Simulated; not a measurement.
**InSe: a first look**

Aim: a quick single point of InSe as listed.

The COD entry that gives the cell may itself be a prediction, so a difference from it is no test against experiment.

Computed with an electronic-structure code (DFT LDA, scalar-relativistic, plane waves, PAW, unless a step's input says otherwise).

**What is known from experiment.**

For the layered γ polytype, photoluminescence (PL) of transition A, the lowest optical transition, peaks at 1.25 eV at room temperature in an exfoliated flake of more than 50 layers on polypropylene [2]. The A exciton lies at 1.26 ± 0.04 eV in a bulk-like flake [1], and PL of a flake about 30 nm thick on PET gives about 1.27 eV, taken as the direct gap [3]. The derivative of the photocurrent spectrum of a similar flake puts the band edge at about 1.22 eV, which the source considers consistent with its PL value [3]; the difference may reflect how the edge is read. Exciton binding and electron–phonon coupling, including zero-point motion, both place the PL energy below the static single-particle gap. The higher transition B, from the In 5s conduction band to the Se 4pₓ,ᵧ valence band, gives a much weaker PL peak at 2.43 eV at room temperature [2], matching a B exciton energy of 2.43 ± 0.10 eV [1]. From the temperature dependence of resonant Raman scattering, its energy has been tentatively put at about 2.54 eV near 50 K and 2.41 eV near 270 K [4]; these are the photon energies of two of the laser lines used. Micro-ARPES on a thick flake at 100 K separates the upper and lower valence bands at Γ by 1.16 ± 0.05 eV [1], close to the 1.17 ± 0.10 eV between the A and B excitons [1].

Under uniaxial tension, applied by bending the polypropylene substrate, transition A moves down by 118 meV per 1% strain and B by 43 meV [2]; at 1.15% strain the A peak is at 1.11 eV [2]. Raman peaks of a Bridgman-grown bulk crystal, excited at 532 nm, lie at 117 and 227 cm⁻¹, both assigned to A₁′ modes, and at 179 cm⁻¹, assigned jointly to E′(TO) and E″ [5]. The layer repeat along c is 8.32 Å, an experimental value quoted from earlier work [1]; cross-sectional TEM of a film converted from α-In₂Se₃ on sapphire gives a monolayer thickness of 0.8 nm [6], compatible at that resolution.

Sources

[1] "Indirect to direct gap crossover in two-dimensional InSe revealed by ARPES" (2019, arXiv:1901.06943)
[2] "Largely tunable band structures of few-layer InSe by uniaxial strain" (2017, arXiv:1711.01715)
[3] "Ultrasensitive Tunability of the Direct Bandgap of Two-dimensional InSe Flakes via Strain Engineering" (2018, arXiv:1801.07538)
[4] "Resonance and antiresonance in Raman scattering in GaSe and InSe crystals" (2020, arXiv:2010.12891)
[5] "Two-dimensional covalent crystals by chemical conversion of thin van der Waals materials" (2019, arXiv:1908.07357)
[6] "Solid Phase Epitaxy of Single Phase Two-Dimensional Layered InSe Grown by MBE" (2022, doi:10.3390/nano12142435)

This is context; the session makes no direct comparison.

## Step 1: The structure to begin with

It takes space group R3m (No. 160, trigonal). The conventional cell has a = 4.000 Å, b = 4.000 Å, c = 24.950 Å, α = 90.00°, β = 90.00°, γ = 120.00°. In (site symmetry 3m) is surrounded by 3 Se at 2.64 Å and 1 In at 2.80 Å. Se (site symmetry 3m) is surrounded by 3 In at 2.64 Å.

As a file:

```xyz
4
Lattice="2.0000 1.1547 8.3167 -2.0000 1.1547 8.3167 0.0000 -2.3094 8.3167" Properties=species:S:1:pos:R:3 pbc="T T T"
In    0.0000    0.0000    0.0000
In    0.0000    0.0000    2.7994
Se    0.0000    0.0000   15.3567
Se    0.0000    0.0000   20.7085
```

Source of the structure: the Crystallography Open Database.

## Step 2: A first look on a coarse mesh

Contents of input.yaml:

```yaml
crystal:
  lattice:
    - [1.9999996503, 1.1547003365, 8.31667]
    - [-1.9999996503, 1.1547003365, 8.31667]
    - [0.0, -2.309400673, 8.31667]
  atoms:
    - { symbol: In, position: [0.0, 0.0, 0.0] }
    - { symbol: In, position: [0.1122, 0.1122, 0.1122] }
    - { symbol: Se, position: [0.6155, 0.6155, 0.6155] }
    - { symbol: Se, position: [0.83, 0.83, 0.83] }
basis:
  ecutwfc: 420
kpoints:
  mp_grid: { grid: [6, 6, 6] }
hamiltonian:
  xc: lda
scf:
  occupations: { method: gaussian, width: 0.1 }
output:
  forces: true
  stress: true
  eigenvalues: true
```

What it wrote, shortened:

```text
Warning: RAYON_NUM_THREADS=1 ignored (pool sized by the plan → 1); use --threads N
[...]
Pseudopotentials: kind: paw
Pseudopotential: In, paw, valence charge 13, recommended cutoff 420 eV (normal), In.paw
Pseudopotential: Se, paw, valence charge 16, recommended cutoff 420 eV (normal), Se.paw
Functional definition: SPW92
[...]
Crystal: 4 atoms, lattice volume = 115.239 Å³
Basis set: ecut = 420 eV, 2283 PW (Γ), FFT grids on a1−a3, a2−a3, a3
Bands: 35, of which v1, the nominal top of the filled ones, is band 29 counted from 1 (28 counted from 0)
Symmetry: 6 space group operations
Space group: R3m (ITA 160), of the structure as read, at distance tolerance 4.9e-5 Å
k-points: 32 of 216 (time reversal used)
[...]
SCF iter   1: F=—  HF=-21682.742076 eV  |F-HF|=—  |Δ(HF+E_count)|=         —  Δρ=6.78e-3  dr2=5.62e-2  ethr=1.77e-3  ⟨swp⟩=6.4  Hψ=4833  notcnv=0
[...]
SCF iter   7: F=-21682.727059 eV  HF=-21682.727059 eV  |F-HF|=4.73e-11  |Δ(HF+E_count)|=   4.21e-8  Δρ=2.98e-6  dr2=1.27e-8  ethr=1.72e-10  ⟨swp⟩=5.2  Hψ=4050  notcnv=0
[...]
SCF converged after 7 iterations
Free energy (F): -21682.727059 eV
[...]
E sigma→0 (E₀):  -21682.726939 eV
Entropy (-TS):   -0.000241 eV (-0.060 meV/atom)
Fermi energy:    7.275585 eV
[...]
--- Forces (eV/Å), atoms counted from 1 ---
  atom   1  In     0.00000000    -0.00000000     0.09598425
  atom   2  In     0.00000000    -0.00000000    -0.09495070
  atom   3  Se     0.00000000    -0.00000000     0.13499769
  atom   4  Se     0.00000000     0.00000000    -0.13602047
[...]
--- Stress (GPa, compression-positive) ---
       -1.122190       0.000000      -0.000000
        0.000000      -1.122190       0.000000
        0.000000       0.000000      -2.008108
  P = ⅓ Tr σ = -1.4175 GPa (-14.175 kbar)
--- Band table (eV; the first three rows and the last of 32) ---
[...]
```

Run time: 9.4 s. Hardware: 1 thread of an Arm CPU, shared host; peak memory 0.35 GiB.

## Step 3: A reference point on a finer mesh

input.yaml, as its differences from that of step 2:

```diff
@@ -13,3 +13,3 @@
 kpoints:
-  mp_grid: { grid: [6, 6, 6] }
+  mp_grid: { grid: [12, 12, 12] }
 hamiltonian:
@@ -17,3 +17,3 @@
 scf:
-  occupations: { method: gaussian, width: 0.1 }
+  occupations: { method: gaussian, width: 0.03 }
 output:
```

What it wrote:

```text
Warning: RAYON_NUM_THREADS=1 ignored (pool sized by the plan → 1); use --threads N
basis.fft_grid_basis auto: the FFT boxes are laid along the combinations [[1, 0, -1], [0, 1, -1], [0, 0, 1]] of the cell's own vectors, 4.000, 4.000 and 8.631 Å long. The dense box has 27×27×60 points. Along the cell's own vectors, as sized, it would have 60×60×60, 4.94 times as many. Of the 6 symmetry operations that the crystal satisfies within crystal.symmetry.tolerance (time reversal apart; of a slab, those that keep its plane) the dense box along the cell's own vectors carries 6, and the one as laid loses 4 of those. basis.fft_grid_basis: typed keeps the cell's own vectors: state it where this run's energies or levels are differenced outside the engine with another run's, or held beside a run that keeps those vectors.
Engine: dft, aarch64-unknown-linux-gnu
[... 4 set-up lines as earlier in the session ...]
  exchange = slater_x
  correlation = pw_c
Crystal: 4 atoms, lattice volume = 115.239 Å³
Basis set: ecut = 420 eV, 2283 PW (Γ), FFT grids on a1−a3, a2−a3, a3
Bands: 35, of which v1, the nominal top of the filled ones, is band 29 counted from 1 (28 counted from 0)
[... 2 set-up lines as earlier in the session ...]
k-points: 189 of 1728 (time reversal used)
Non-local potential: In, projectors of the file, l = 0: 2, l = 1: 2, l = 2: 2, l = 3: 2
Non-local potential: Se, projectors of the file, l = 0: 2, l = 1: 2, l = 2: 3, l = 3: 1
PAW form: soft (Blöchl's): semilocal exchange-correlation on the pseudo side does not see the compensation charge
PAW frozen core: In, regenerated for the run's functional, and the local potential with it (the file was generated under x = pbe(κ = 0.804, μ = 0.2195149727645171), c = pbe(β = 0.06672455060314922))
PAW frozen core: Se, regenerated for the run's functional, and the local potential with it (the file was generated under x = pbe(κ = 0.804, μ = 0.2195149727645171), c = pbe(β = 0.06672455060314922))
PAW one-centre angular grid: In, 590 points (default); XC on 64 Gauss nodes
PAW one-centre angular grid: Se, 590 points (default); XC on 64 Gauss nodes
Initial density: superposition of atomic densities (neutral atoms: chi_scale 0, normalization atom), corrected by the library's trained network
Initial wavefunctions: pseudopotential atomic-orbital guess
Functional: x = slater, c = lda
SCF iter   1: F=—  HF=-21682.749118 eV  |F-HF|=—  |Δ(HF+E_count)|=         —  Δρ=6.83e-3  dr2=5.81e-2  ethr=1.77e-3  ⟨swp⟩=6.8  Hψ=28734  notcnv=0
preconditioner: auto → Resta (q_TF=auto, 2.433 Å⁻¹)  ε∞=3.4  [insulator: Δε(μ)=0.160 eV  Ē_g=13.817 eV  σ=0.030 eV  W_gap=1.00  n_scr=30 (ndim 8)  ℏωp=21.3 eV  f_vac=0.077  D(μ)=0.00/eV (n_scr^D=0)  ε∞_Penn≈3.4]
SCF iter   2: F=—  HF=-21682.734952 eV  |F-HF|=—  |Δ(HF+E_count)|=   1.42e-2  Δρ=2.86e-3  dr2=5.22e-3  ethr=1.00e-4  ⟨swp⟩=4.0  Hψ=12898  notcnv=0  defer=220
SCF iter   3: F=—  HF=-21682.733843 eV  |F-HF|=—  |Δ(HF+E_count)|=   1.11e-3  Δρ=9.70e-4  dr2=8.69e-4  ethr=9.00e-6  ⟨swp⟩=2.0  Hψ=8285  notcnv=0  defer=31
automatic band count: iteration 3 solves 34 bands in place of 35: the levels show a gap, and the empty bands left out lie too high to hold charge; the band table lists the bands solved (type scf.n_extra_bands for more)
SCF iter   4: F=—  HF=-21682.733729 eV  |F-HF|=—  |Δ(HF+E_count)|=   1.14e-4  Δρ=2.52e-4  dr2=6.60e-5  ethr=1.50e-6  ⟨swp⟩=2.0  Hψ=7259  notcnv=0  defer=31
SCF iter   5: F=—  HF=-21682.733734 eV  |F-HF|=—  |Δ(HF+E_count)|=   4.21e-6  Δρ=4.98e-5  dr2=3.02e-6  ethr=1.14e-7  ⟨swp⟩=2.1  Hψ=7397  notcnv=0  defer=31
SCF iter   6: F=—  HF=-21682.733735 eV  |F-HF|=—  |Δ(HF+E_count)|=   1.20e-6  Δρ=9.67e-6  dr2=1.50e-7  ethr=5.20e-9  ⟨swp⟩=2.0  Hψ=7728  notcnv=0  defer=31
```

It took 52 s on 1 thread of an Arm CPU, shared host.

It was stopped at the time limit.

## Step 4: Results

| quantity | value |
| --- | --- |
| probe | converged |
| ref-b | timeout |
| probe: pressure, largest force, gap | -1.4 GPa, 0.14 eV/Å, 0.18 eV |

What this shows: Only the probe's values stand, at the starting geometry and on a coarse mesh.

Hardware used for the timed runs behind this: 1 to 2 threads of Intel Xeon Platinum 8259CL (Skylake/Cascade Lake), where recorded. Some machines were shared, and the program was a development build.
